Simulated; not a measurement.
The system is CaMg3.

```
CELL_PARAMETERS angstrom
3.40907 0.00000 0.00000
-1.70454 2.95234 0.00000
0.00000 0.00000 10.88068
ATOMIC_POSITIONS crystal
Ca 0.00000 0.00000 0.50000
Mg 0.66667 0.33333 0.23545
Mg 0.66667 0.33333 0.76455
Mg 0.00000 0.00000 0.00000
```

The cell comes from a database or a generator and needn't be the stable form of this composition.

* Program: an electronic-structure code
* Task: single point
* Functional: PBE
* Potentials or basis: built-in PAW
* Cutoff: 420 eV (not typed: the program's choice for these potentials)
* k mesh: 9 × 9 × 3
* Occupations: fermi-dirac, width 0.05 eV
* Spin: no spin polarisation

On this cell: pressure 0.2 GPa; largest force 0.012 eV/Å; band gap on the k mesh none (metal or under the smearing width).

The same run follows on a disturbed copy (atoms moved at random, drawn with an rms of 0.05 Å):

```xyz
4
Lattice="3.4091 0.0000 0.0000 -1.7045 2.9523 0.0000 0.0000 0.0000 10.8807" Properties=species:S:1:pos:R:3 pbc="T T T"
Ca   -0.0090   -0.0116    5.4669
Mg    1.6601    1.0003    2.6004
Mg    1.7456    0.9259    8.3239
Mg    0.0055    0.0355   -0.0150
```

**Question.** What changes?

**Answer.** The energy (extrapolated to zero smearing) moves by +1.5 meV/atom; pressure 0.3 GPa; largest force 0.094 eV/Å; band gap on the k mesh none (metal or under the smearing width).

Forces in eV/Å, atoms in the order of the input:
```
Ca   0.007 -0.006 -0.012
Mg   0.027 -0.004 -0.088
Mg  -0.033  0.046  0.013
Mg   0.000 -0.037  0.086
```

Stress tensor (GPa, compression positive):
```
 0.79 -0.02  0.01
-0.02  0.62  0.00
 0.01  0.00 -0.62
```

Time and hardware: of two timed runs behind this (PBE single point; inputs of 4 atoms), the shorter took 3.6 s of wall time and the longer 13 s, on 2 threads of AMD EPYC 7R43 (Zen 3). Launch command: `dft run input.yaml --threads 2 --pin off --max-ram 5120MiB --backend cpu --events-out ev --progress --plain --runs-dir out`. The hosts were shared with other jobs. The program was a development build.
